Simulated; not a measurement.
Crystal: TaCo.

```
CELL_PARAMETERS angstrom
3.06840 0.00000 0.00000
0.00000 3.06840 0.00000
0.00000 0.00000 3.06840
ATOMIC_POSITIONS crystal
Ta 0.00000 0.00000 0.00000
Co 0.50000 0.50000 0.50000
```

The cell comes from a database or a generator and needn't be the stable form of this composition.

| Quantity | Value |
| --- | --- |
| Program | unnamed code |
| Task | relaxation of cell and atoms |
| Functional | BLYP |
| Dispersion | D3(BJ) |
| Potentials or basis | built-in PAW |
| Cutoff | 420 eV (not typed: the program's choice for these potentials) |
| k mesh | 9 × 9 × 9 |
| Occupations | fermi-dirac, width 0.05 eV |
| Spin | collinear spin, ferromagnetic start |
| Starting moments | [0.0, 2.0] μB |

At the start: volume 14.44 Å³/atom.

Task: How do energy, volume and symmetry change on relaxing?

Result: It ends after 6 steps and the volume is 14.03 Å³/atom (-2.8 %); space group Pm-3m (No. 221, to 0.05 Å); moment 1.57 μB per cell.

Step by step:
| step | energy change (eV) | largest force (eV/Å) | volume (Å³) |
| --- | --- | --- | --- |
| 1 | 0.0000 | 0.0000 | 28.89 |
| 2 | -0.0089 | 0.0000 | 27.52 |
| 3 | -0.0157 | 0.0000 | 28.08 |
| 4 | -0.0152 | 0.0000 | 28.08 |
| 5 | -0.0152 | 0.0000 | 28.07 |
| 6 | -0.0152 | 0.0000 | 28.07 |

Final structure:
```
Ta Co
1.0
     3.03905    0.00000    0.00000
     0.00000    3.03905    0.00000
     0.00000    0.00000    3.03905
Ta Co
1 1
Direct
  0.00000 0.00000 0.00000
  0.50000 0.50000 0.50000
```

Caveat: the plane-wave basis is chosen anew once the cell has moved, so the energies of steps on either side of that aren't comparable; pairwise dispersion overbinds metals, which lowers pressure and volume; the PAW data sets come from PBE, with cores solved anew for the run's functional, which leaves a small shift of forces and pressure.

Cost: the BLYP+D3(BJ) cell relaxation behind this (2 atoms in its input) took 39 s (wall time) on 2 threads of Intel Xeon at 2.5 GHz (Skylake/Cascade Lake), with a peak memory of 0.37 GiB. The command was `dft run input.yaml --threads 2 --pin off --max-ram 5632MiB --backend cpu --events-out ev --progress --plain --runs-dir out`. The host was shared, and the program was a development build.
